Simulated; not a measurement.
# C: a relaxation, part 2 of 2

Aim: relax the cell and atoms of C.

DFT LDA, scalar-relativistic, plane waves, PAW.

## 4. Full relaxation

A COD entry behind a cell of this session may itself be a prediction, so a difference from it is no test against experiment.

Contents of input.yaml:

```yaml
crystal:
  lattice:
    - [1.2459217151, 0.7193332376, 10.2568212058]
    - [-1.2459217151, 0.7193332376, 10.2568212058]
    - [0.0, -1.4386664752, 10.2568212058]
  atoms:
    - { symbol: C, position: [0.0248179449, 0.0248179449, 0.0248179449] }
    - { symbol: C, position: [0.9751820551, 0.9751820551, 0.9751820551] }
    - { symbol: C, position: [0.1086941856, 0.1086941856, 0.1086941856] }
    - { symbol: C, position: [0.8913058144, 0.8913058144, 0.8913058144] }
    - { symbol: C, position: [0.1583576165, 0.1583576165, 0.1583576165] }
    - { symbol: C, position: [0.8416423835, 0.8416423835, 0.8416423835] }
    - { symbol: C, position: [0.3748617894, 0.3748617894, 0.3748617894] }
    - { symbol: C, position: [0.6251382106, 0.6251382106, 0.6251382106] }
    - { symbol: C, position: [0.4253360318, 0.4253360318, 0.4253360318] }
    - { symbol: C, position: [0.5746639682, 0.5746639682, 0.5746639682] }
basis:
  ecutwfc: 420
kpoints:
  mp_grid: { grid: [12, 12, 12] }
hamiltonian:
  xc: lda
scf:
  occupations: { method: gaussian, width: 0.02 }
output:
  forces: true
  stress: true
  eigenvalues: true
  write_density: true
  write_potential: true
  elf: true
  volumetric_format: npy
relax:
  adjacent_minimum: "off"
  f_tol: 0.005
  max_steps: 80
  cell: { stress_tol: 0.05 }
```

Launch:

```console
$ dft run input.yaml --threads 2 --pin off --max-ram 5120MiB --backend cpu --events-out ev --progress --plain --runs-dir out
```

The log of the run:

```text
Warning: RAYON_NUM_THREADS=2 ignored (pool sized by the plan → 2); use --threads N
basis.fft_grid_basis auto: the FFT boxes are laid along the combinations [[1, -1, 0], [0, 1, 0], [0, -1, 1]] of the cell's own vectors, 2.492, 10.357 and 2.492 Å long. The dense box has 18×72×18 points. Along the cell's own vectors, as sized, it would have 72×72×72, 16.00 times as many. Of the 12 symmetry operations that the crystal satisfies within crystal.symmetry.tolerance (time reversal apart; of a slab, those that keep its plane) the dense box along the cell's own vectors carries 12, and the one as laid loses 8 of those. basis.fft_grid_basis: typed keeps the cell's own vectors: state it where this run's energies or levels are differenced outside the engine with another run's, or held beside a run that keeps those vectors. Those combinations have planes normal to reciprocal vector 3, as the cell's own vectors have. Each planar average written beside output.write_density, output.write_potential has a row for each plane of the box: 18. The volumetric files lie along those combinations, not along the cell's own vectors: a cube or XSF file states them, and fields.json those of NumPy files.
Engine: dft, aarch64-unknown-linux-gnu
Pseudopotentials: kind: paw
Pseudopotential: C, paw, valence charge 4, recommended cutoff 420 eV (normal), C.paw
Functional definition: SPW92
  exchange = slater_x
  correlation = pw_c
Crystal: 10 atoms, lattice volume = 55.155 Å³
Basis set: ecut = 420 eV, 1031 PW (Γ), FFT grids on a1−a2, a2, −a2+a3
Bands: 30, of which v1, the nominal top of the filled ones, is band 20 counted from 1 (19 counted from 0)
Symmetry: 12 space group operations
Space group: R-3m (ITA 166), of the structure as read, at distance tolerance 3.8e-5 Å
k-points: 189 of 1728
Non-local potential: C, projectors of the file, l = 0: 2, l = 1: 2, l = 2: 1
PAW form: soft (Blöchl's): semilocal exchange-correlation on the pseudo side does not see the compensation charge
PAW frozen core: C, regenerated for the run's functional, and the local potential with it (the file was generated under x = pbe(κ = 0.804, μ = 0.2195149727645171), c = pbe(β = 0.06672455060314922))
PAW one-centre angular grid: C, 110 points (default); XC on 64 Gauss nodes
Initial density: superposition of atomic densities (neutral atoms: chi_scale 0, normalization atom), corrected by the library's trained network
Initial wavefunctions: pseudopotential atomic-orbital guess
Functional: x = slater, c = lda
SCF iter   1: F=—  HF=-2429.860722 eV  |F-HF|=—  |Δ(HF+E_count)|=         —  Δρ=7.96e-3  dr2=1.85e-2  ethr=1.77e-3  ⟨swp⟩=6.2  Hψ=26676  notcnv=0  defer=25
preconditioner: auto → none  [insulator: Δε(μ)=4.531 eV  Ē_g=17.219 eV  σ=0.020 eV  W_gap=1.00  n_scr=8 (ndim 8)  ℏωp=31.6 eV  f_vac=0.000  D(μ)=0.00/eV (n_scr^D=0)  ε∞_Penn≈4.4]
SCF iter   2: F=—  HF=-2429.855522 eV  |F-HF|=—  |Δ(HF+E_count)|=   5.20e-3  Δρ=3.71e-3  dr2=3.10e-3  ethr=4.61e-5  ⟨swp⟩=2.7  Hψ=10952  notcnv=0  defer=634
SCF iter   3: F=—  HF=-2429.854633 eV  |F-HF|=—  |Δ(HF+E_count)|=   8.89e-4  Δρ=6.47e-4  dr2=2.86e-4  ethr=7.76e-6  ⟨swp⟩=2.2  Hψ=8209  notcnv=0  defer=634
SCF iter   4: F=—  HF=-2429.854546 eV  |F-HF|=—  |Δ(HF+E_count)|=   8.71e-5  Δρ=9.13e-5  dr2=1.58e-6  ethr=7.15e-7  ⟨swp⟩=2.0  Hψ=7347  notcnv=0  defer=634
SCF iter   5: F=—  HF=-2429.854547 eV  |F-HF|=—  |Δ(HF+E_count)|=   1.41e-6  Δρ=1.47e-5  dr2=4.03e-8  ethr=3.94e-9  ⟨swp⟩=2.1  Hψ=8664  notcnv=0  defer=634
SCF iter   6: F=-2429.854547 eV  HF=-2429.854547 eV  |F-HF|=1.63e-10  |Δ(HF+E_count)|=   1.89e-9  Δρ=3.42e-6  dr2=1.88e-9  ethr=1.01e-10  ⟨swp⟩=11.0  Hψ=34628  notcnv=0
SCF 1 converged in 6 iterations: F = -2429.854547 eV  dr2 = 1.88e-9
relax step   1: F+E_penalty+E_count = -2429.85454733 eV  Δ(F+E_penalty+E_count) = +0.000e0 eV  max|allowed force component| = 2.467e-2 eV/Å  Δτ_max = 0.0000 Å  P = -0.343 GPa  Ω = 55.155 Å³  (6 SCF iters, dr2 threshold 1.00e-7 eV, accepted)
Crystal: 10 atoms, lattice volume = 55.130 Å³
Initial density: handed on by an earlier stage of this run
Initial wavefunctions: those handed on with the density
iter 1 solved again at ethr=2.28e-8 eV; its pass at ethr=3.10e-3 eV (dr2=9.13e-6 eV) is discarded
SCF iter   1: F=—  HF=-2429.854808 eV  |F-HF|=—  |Δ(HF+E_count)|=         —  Δρ=1.39e-4  dr2=8.64e-6  ethr=2.28e-8  ⟨swp⟩=2.0  Hψ=20738  notcnv=0
preconditioner: auto → none  [insulator: Δε(μ)=4.538 eV  Ē_g=17.231 eV  σ=0.020 eV  W_gap=1.00  n_scr=8 (ndim 8)  ℏωp=31.6 eV  f_vac=0.000  D(μ)=0.00/eV (n_scr^D=0)  ε∞_Penn≈4.4]
SCF iter   2: F=—  HF=-2429.854805 eV  |F-HF|=—  |Δ(HF+E_count)|=   3.27e-6  Δρ=5.04e-5  dr2=1.10e-6  ethr=2.16e-8  ⟨swp⟩=2.1  Hψ=9471  notcnv=0
iter 3 did not close the SCF: its close was put off for the readings that it lacked (scf_convergence_deferred on its scf_iter line)
SCF iter   3: F=-2429.854804 eV  HF=-2429.854804 eV  |F-HF|=1.33e-8  |Δ(HF+E_count)|=   4.20e-7  Δρ=5.36e-6  dr2=1.94e-8  ethr=2.74e-9  ⟨swp⟩=2.5  Hψ=9620  notcnv=0
iter 4 did not close the SCF: its close was put off for the readings that it lacked (scf_convergence_deferred on its scf_iter line)
SCF iter   4: F=-2429.854804 eV  HF=-2429.854804 eV  |F-HF|=1.96e-10  |Δ(HF+E_count)|=   3.90e-9  Δρ=2.14e-6  dr2=8.66e-10  ethr=4.84e-11  ⟨swp⟩=2.0  Hψ=7829  notcnv=0
iter 5 did not close the SCF: its close was put off for the readings that it lacked (scf_convergence_deferred on its scf_iter line)
SCF iter   5: F=-2429.854804 eV  HF=-2429.854804 eV  |F-HF|=6.37e-12  |Δ(HF+E_count)|=  2.99e-10  Δρ=3.00e-7  dr2=2.90e-11  ethr=2.16e-12  ⟨swp⟩=2.5  Hψ=8684  notcnv=0
SCF iter   6: F=-2429.854804 eV  HF=-2429.854804 eV  |F-HF|=4.55e-13  |Δ(HF+E_count)|=  4.09e-12  Δρ=4.39e-8  dr2=2.97e-13  ethr=1.00e-12  ⟨swp⟩=5.5  Hψ=24242  notcnv=0
SCF 2 converged in 6 iterations: F = -2429.854804 eV  dr2 = 2.97e-13
relax step   2: F+E_penalty+E_count = -2429.85480427 eV  Δ(F+E_penalty+E_count) = -2.569e-4 eV  max|allowed force component| = 9.606e-3 eV/Å  Δτ_max = 0.0002 Å  P = -0.128 GPa  Ω = 55.130 Å³  energy of the carried Pulay correction = +2.049e-4 eV  (6 SCF iters, dr2 threshold 4.40e-7 eV, accepted)
Crystal: 10 atoms, lattice volume = 55.115 Å³
iter 1 solved again at ethr=1.12e-8 eV; its pass at ethr=3.10e-3 eV (dr2=4.48e-6 eV) is discarded
SCF iter   1: F=—  HF=-2429.854943 eV  |F-HF|=—  |Δ(HF+E_count)|=         —  Δρ=9.50e-5  dr2=4.23e-6  ethr=1.12e-8  ⟨swp⟩=1.8  Hψ=20476  notcnv=0
preconditioner: auto → none  [insulator: Δε(μ)=4.537 eV  Ē_g=17.235 eV  σ=0.020 eV  W_gap=1.00  n_scr=8 (ndim 8)  ℏωp=31.6 eV  f_vac=0.000  D(μ)=0.00/eV (n_scr^D=0)  ε∞_Penn≈4.4]
SCF iter   2: F=—  HF=-2429.854942 eV  |F-HF|=—  |Δ(HF+E_count)|=   1.54e-6  Δρ=3.31e-5  dr2=4.68e-7  ethr=1.06e-8  ⟨swp⟩=2.7  Hψ=9602  notcnv=0
iter 3 did not close the SCF: its close was put off for the readings that it lacked (scf_convergence_deferred on its scf_iter line)
SCF iter   3: F=-2429.854942 eV  HF=-2429.854942 eV  |F-HF|=1.39e-8  |Δ(HF+E_count)|=   1.74e-7  Δρ=5.51e-6  dr2=1.98e-8  ethr=1.17e-9  ⟨swp⟩=2.8  Hψ=10279  notcnv=0
iter 4 did not close the SCF: its close was put off for the readings that it lacked (scf_convergence_deferred on its scf_iter line)
SCF iter   4: F=-2429.854942 eV  HF=-2429.854942 eV  |F-HF|=1.11e-10  |Δ(HF+E_count)|=   4.80e-9  Δρ=1.57e-6  dr2=4.63e-10  ethr=4.94e-11  ⟨swp⟩=2.1  Hψ=7825  notcnv=0
iter 5 did not close the SCF: its close was put off for the readings that it lacked (scf_convergence_deferred on its scf_iter line)
SCF iter   5: F=-2429.854942 eV  HF=-2429.854942 eV  |F-HF|=2.73e-12  |Δ(HF+E_count)|=  1.65e-10  Δρ=2.35e-7  dr2=1.65e-11  ethr=1.16e-12  ⟨swp⟩=2.5  Hψ=9083  notcnv=0
SCF iter   6: F=-2429.854942 eV  HF=-2429.854942 eV  |F-HF|=4.55e-13  |Δ(HF+E_count)|=  2.73e-12  Δρ=2.92e-8  dr2=1.73e-13  ethr=1.00e-12  ⟨swp⟩=4.7  Hψ=22524  notcnv=0
SCF 3 converged in 6 iterations: F = -2429.854942 eV  dr2 = 1.73e-13
relax step   3: F+E_penalty+E_count = -2429.85494152 eV  Δ(F+E_penalty+E_count) = -1.372e-4 eV  max|allowed force component| = 1.550e-3 eV/Å  Δτ_max = 0.0002 Å  P = +0.006 GPa  Ω = 55.115 Å³  energy of the carried Pulay correction = +3.332e-4 eV  (6 SCF iters, accepted)
Initial wavefunctions: pseudopotential atomic-orbital guess (no wavefunctions were taken with the density)
iter 1 solved again at ethr=5.87e-9 eV; its pass at ethr=3.10e-3 eV (dr2=2.35e-6 eV) is discarded
SCF iter   1: F=—  HF=-2429.854479 eV  |F-HF|=—  |Δ(HF+E_count)|=         —  Δρ=1.02e-5  dr2=8.34e-9  ethr=5.87e-9  ⟨swp⟩=3.9  Hψ=44522  notcnv=0
SCF iter   2: F=—  HF=-2429.854479 eV  |F-HF|=—  |Δ(HF+E_count)|=   2.36e-8  Δρ=4.99e-6  dr2=1.80e-9  ethr=2.09e-11  ⟨swp⟩=2.2  Hψ=8036  notcnv=0
iter 3 did not close the SCF: its close was put off for the readings that it lacked (scf_convergence_deferred on its scf_iter line)
SCF iter   3: F=-2429.854479 eV  HF=-2429.854479 eV  |F-HF|=3.64e-12  |Δ(HF+E_count)|=  8.09e-10  Δρ=2.76e-7  dr2=5.78e-12  ethr=4.51e-12  ⟨swp⟩=2.0  Hψ=9322  notcnv=0
iter 4 did not close the SCF: its close was put off for the readings that it lacked (scf_convergence_deferred on its scf_iter line)
SCF iter   4: F=-2429.854479 eV  HF=-2429.854479 eV  |F-HF|=9.09e-13  |Δ(HF+E_count)|=  5.46e-12  Δρ=2.89e-8  dr2=3.72e-13  ethr=1.00e-12  ⟨swp⟩=1.0  Hψ=5670  notcnv=0
iter 5 did not close the SCF: its close was put off for the readings that it lacked (scf_convergence_deferred on its scf_iter line)
SCF iter   5: F=-2429.854479 eV  HF=-2429.854479 eV  |F-HF|=0.00e0  |Δ(HF+E_count)|=    0.00e0  Δρ=1.17e-8  dr2=1.48e-13  ethr=1.00e-12  ⟨swp⟩=1.0  Hψ=5670  notcnv=0
iter 6 did not close the SCF: its close was put off for the readings that it lacked (scf_convergence_deferred on its scf_iter line)
SCF iter   6: F=-2429.854479 eV  HF=-2429.854479 eV  |F-HF|=0.00e0  |Δ(HF+E_count)|=    0.00e0  Δρ=4.09e-9  dr2=6.94e-15  ethr=1.00e-12  ⟨swp⟩=1.0  Hψ=5670  notcnv=0
SCF iter   7: F=-2429.854479 eV  HF=-2429.854479 eV  |F-HF|=9.09e-13  |Δ(HF+E_count)|=  4.55e-13  Δρ=1.35e-9  dr2=1.37e-15  ethr=1.00e-12  ⟨swp⟩=2.8  Hψ=15115  notcnv=0
SCF 4 converged in 7 iterations: F = -2429.854479 eV  dr2 = 1.37e-15
relax step   4: F+E_penalty+E_count = -2429.85447900 eV  Δ(F+E_penalty+E_count) = +4.625e-4 eV  max|allowed force component| = 1.567e-3 eV/Å  Δτ_max = 0.0000 Å  P = -0.005 GPa  Ω = 55.115 Å³  stress off target by 8.68e-3 GPa  SCF on the basis re-selected at this cell (its energy is not comparable with the rows above)  (7 SCF iters)
basis re-selected at this cell: Δ(F+E_penalty+E_count) = +4.625e-4 eV, ΔP = -0.011 GPa vs the last step (what re-selecting the basis moved, of the pressure what is left beyond the Pulay correction that the steps carried, after the strain that the cell walked since its last selection, with what the two solves' SCF thresholds leave and, on support functions, any second-order correction that the steps lacked; it is no measure of the basis error at this ecutwfc). This SCF's stress stands 8.68e-3 GPa from its target on what of the cell is left free (relax.cell.stress_tol is 5.00e-2 GPa) and its largest allowed force component is 1.57e-3 eV/Å (relax.f_tol is 5.00e-3 eV/Å): within both
SCF converged after 7 iterations
Free energy (F): -2429.854479 eV
Harris-Foulkes:  -2429.854479 eV  (|F-HF|=9.09e-13)
Internal energy: -2429.854479 eV  (E = F + TS)
E sigma→0 (E₀):  -2429.854479 eV
Fermi energy:    15.965008 eV
--- Per-component energies (eV) ---
  E_band       = 179.775759
  E_kinetic    = 932.130088
  E_local      = -613.410416  (includes V_loc(G=0)·N_el)
  E_nonlocal   = 278.931813
  E_hartree    = 131.800047
  E_xc         = -486.047090
  E_vxc        = -605.149089  (∫ρ·V_xc dr)
  E_paw        = -918.471893  (= ΣΔE_a)
  E_vpaw       = -76.326826  (= ΣTr[D̂ρ^β])
  E_aug_tail   = 0.000096  (compensation charges beyond the density's cutoff)
  E_ewald      = -1755.415448
  E_core_change = 0.628325  (= ΣΔE_core)
  E_smearing   = -0.000000  (= −TS)
  E_closure    = 0.000000  (closes the sum)
  Σ components = -2429.854479   (vs F -2429.854479, Δ=0.00e0)
--- Forces (eV/Å), atoms counted from 1 ---
  atom   1  C      0.00000000    -0.00000000    -0.00156665
  atom   2  C      0.00000000     0.00000000     0.00156665
  atom   3  C      0.00000000    -0.00000000     0.00093073
  atom   4  C      0.00000000     0.00000000    -0.00093073
  atom   5  C      0.00000000     0.00000000     0.00012931
  atom   6  C      0.00000000    -0.00000000    -0.00012931
  atom   7  C      0.00000000     0.00000000     0.00083483
  atom   8  C      0.00000000    -0.00000000    -0.00083483
  atom   9  C      0.00000000     0.00000000    -0.00084954
  atom  10  C      0.00000000    -0.00000000     0.00084954
  max |Σ_I F_I| component: 4.63e-18 eV/Å
--- Stress (GPa, compression-positive) ---
       -0.008685       0.000000       0.000000
        0.000000      -0.008685       0.000000
        0.000000       0.000000       0.001529
  P = ⅓ Tr σ = -0.0053 GPa (-0.053 kbar)
--- Band table (eV; the first three rows and the last of 189) ---
  k-point 0: bands = ["-8.1419", "-7.0670", "-6.9931", "-3.8292", "-3.8082", "1.9226", "1.9495", "8.5495", "8.5865", "10.8998", "10.8998", "10.9151", "10.9151", "12.2760", "12.2760", "12.3666", "12.3666", "13.4987", "13.6967", "13.6967", "19.0690", "19.0690", "19.2112", "20.5169", "20.5169", "20.9776", "20.9776", "21.2810", "21.6230", "22.3292"]
  k-point 1: bands = ["-7.9663", "-6.9276", "-6.7848", "-3.7656", "-3.5420", "1.9230", "2.2464", "8.4285", "8.8009", "9.9752", "10.1535", "10.4845", "10.5697", "11.3438", "11.7564", "11.9229", "12.1097", "12.9523", "13.2348", "13.4190", "19.2047", "19.4742", "19.5209", "20.3322", "20.9637", "20.9947", "21.4113", "21.6702", "22.0384", "22.2948"]
  k-point 2: bands = ["-7.4411", "-6.4634", "-6.2096", "-3.3814", "-2.9424", "2.2056", "2.8276", "7.8656", "8.2046", "8.3622", "9.0137", "9.4169", "9.6212", "9.7399", "10.1922", "11.1517", "11.2457", "11.4098", "12.5646", "12.7338", "19.0662", "19.5883", "20.1778", "20.4142", "20.9370", "21.6922", "22.1611", "22.5251", "22.5469", "22.8850"]
  k-point 188: bands = ["-7.8794", "-7.8466", "-5.6937", "-5.6285", "-2.2241", "-0.1199", "5.0869", "5.1567", "10.7123", "10.7123", "11.4427", "11.4427", "11.4990", "11.4990", "11.8020", "11.8208", "13.2137", "13.2137", "13.2613", "13.2613", "19.5638", "19.5638", "19.6692", "19.6692", "20.1402", "20.1986", "21.5042", "21.5042", "22.0636", "22.1335"]
--- Relaxed structure (3 steps of the walk, 3 accepted, 1 SCFs on fresh bases) ---
  F+E_penalty+E_count = -2429.85447900 eV   max|allowed force component| = 1.567e-3 eV/Å   (the final SCF, on the basis selected at the relaxed cell)
  cell:  # Å, volume = 55.1147 Å³
    - [1.2456453764984763, 0.7191736934362091, 10.253877606655067]
    - [-1.2456453764984763, 0.7191736934362091, 10.253877606655067]
    - [-6.689994628893735e-19, -1.4383473868724181, 10.253877606655067]
  atoms:
    - { symbol: C, position: [0.02481855243793807, 0.02481855243793807, 0.02481855243793807] }
    - { symbol: C, position: [0.9751814475620622, 0.9751814475620622, 0.9751814475620622] }
    - { symbol: C, position: [0.1086956497663026, 0.1086956497663026, 0.1086956497663026] }
    - { symbol: C, position: [0.8913043502336975, 0.8913043502336975, 0.8913043502336975] }
    - { symbol: C, position: [0.1583656631714666, 0.1583656631714666, 0.1583656631714666] }
    - { symbol: C, position: [0.8416343368285335, 0.8416343368285335, 0.8416343368285335] }
    - { symbol: C, position: [0.3748645767690699, 0.3748645767690699, 0.3748645767690699] }
    - { symbol: C, position: [0.6251354232309301, 0.6251354232309301, 0.6251354232309301] }
    - { symbol: C, position: [0.4253218688583711, 0.4253218688583711, 0.4253218688583711] }
    - { symbol: C, position: [0.5746781311416292, 0.5746781311416292, 0.5746781311416292] }
```

Run time: 45 s. Hardware: 2 threads of Arm Neoverse V2, shared host; peak memory 0.45 GiB.

Step by step:

| step | E - E(step 1) (eV/cell) | largest force component (eV/Å) | pressure (GPa) | volume (Å³) |
| --- | --- | --- | --- | --- |
| 1 | 0.0000 | 0.0247 | -0.34 | 55.15 |
| 2 | -0.0003 | 0.0096 | -0.13 | 55.13 |
| 3 | -0.0004 | 0.0015 | 0.01 | 55.11 |
| 4 | 0.0001 | 0.0016 | -0.01 | 55.11 |

Step 1 is the start. Step 4 repeats the geometry before it on a plane-wave basis chosen anew for that cell, so its energy need not be comparable with the rows above.

Lengths and angles in the start's conventional setting:

|  | before | after | change |
| --- | --- | --- | --- |
| a (Å) | 2.492 | 2.491 | 0.0 % |
| b (Å) | 2.492 | 2.491 | 0.0 % |
| c (Å) | 30.770 | 30.762 | 0.0 % |
| volume (Å³/atom) | 5.52 | 5.51 | -0.1 % |
| shortest distance (Å) | 1.527 | 1.526 | 0.0 % |
| space group (0.01 Å) | R-3m | R-3m | same |

The run keeps the 12 symmetry operations of the start, so it could not have lowered the symmetry.

The maps below are laid out on this run's own conventional cell (a, b, c = 2.491, 2.491, 30.762 Å).

Density in a lattice plane of the grid's cell (edges 2.49 and 30.76 Å, at 0.000 of the third edge), which holds C.

Values in e/Å³, 12 rows by 6 columns:
```
0.58 0.56 0.57 0.59 0.57 0.56
1.72 1.61 0.96 0.74 0.96 1.61
0.11 0.21 0.57 0.90 0.57 0.21
0.13 0.18 0.33 0.45 0.33 0.18
1.90 1.37 0.57 0.34 0.57 1.37
0.16 0.32 0.98 1.67 0.98 0.32
1.90 1.37 0.57 0.34 0.57 1.37
0.13 0.18 0.33 0.45 0.33 0.18
0.11 0.21 0.57 0.90 0.57 0.21
1.72 1.61 0.96 0.74 0.96 1.61
0.58 0.56 0.57 0.59 0.57 0.56
1.67 0.98 0.32 0.16 0.32 0.98
```
Columns run along the first of these edges and rows up along the second, over one cell in 6 and 12 even steps from the bottom left corner. Atoms in the plane (fractional): C at (0.00, 0.02), C at (0.00, 0.98), C at (0.00, 0.11), C at (0.00, 0.89), C at (0.00, 0.16), C at (0.00, 0.84), C at (0.00, 0.37), C at (0.00, 0.63), C at (0.00, 0.43), C at (0.00, 0.57).

ELF in the same plane.

Ten even steps from '0' (0.03) to '9' (0.94):
```
455455
178587
255255
002420
015751
028982
455455
982028
455455
028982
455455
982028
455455
028982
015751
002420
255255
178587
455455
982028
```
Columns run along the first of these edges and rows up along the second, over one cell in 6 and 20 even steps from the bottom left corner. Atoms in the plane (fractional): C at (0.00, 0.02), C at (0.00, 0.98), C at (0.00, 0.11), C at (0.00, 0.89), C at (0.00, 0.16), C at (0.00, 0.84), C at (0.00, 0.37), C at (0.00, 0.63), C at (0.00, 0.43), C at (0.00, 0.57).

Both are smooth fields of the valence electrons: close to the nuclei they are not physical.

Maxima of ELF outside the ion cores: 0.94 on the C–C line, 0.8 Å from C.

## 5. What came out

What follows sums up all 2 parts. Changes of volume or cell count from the first structure of part 1.

```
                   quantity                                                                        value
relaxed cell (conventional)  a = 2.491 Å, b = 2.491 Å, c = 30.762 Å, α = 90.00°, β = 90.00°, γ = 120.00°
       space group (0.01 Å)                                                               R-3m (No. 166)
                     volume                                                                 5.51 Å³/atom
            gap on the mesh                                                                      4.54 eV
```

What this shows: Relaxation lowered the volume by 2.8 %. LDA usually gives cells that are too small.
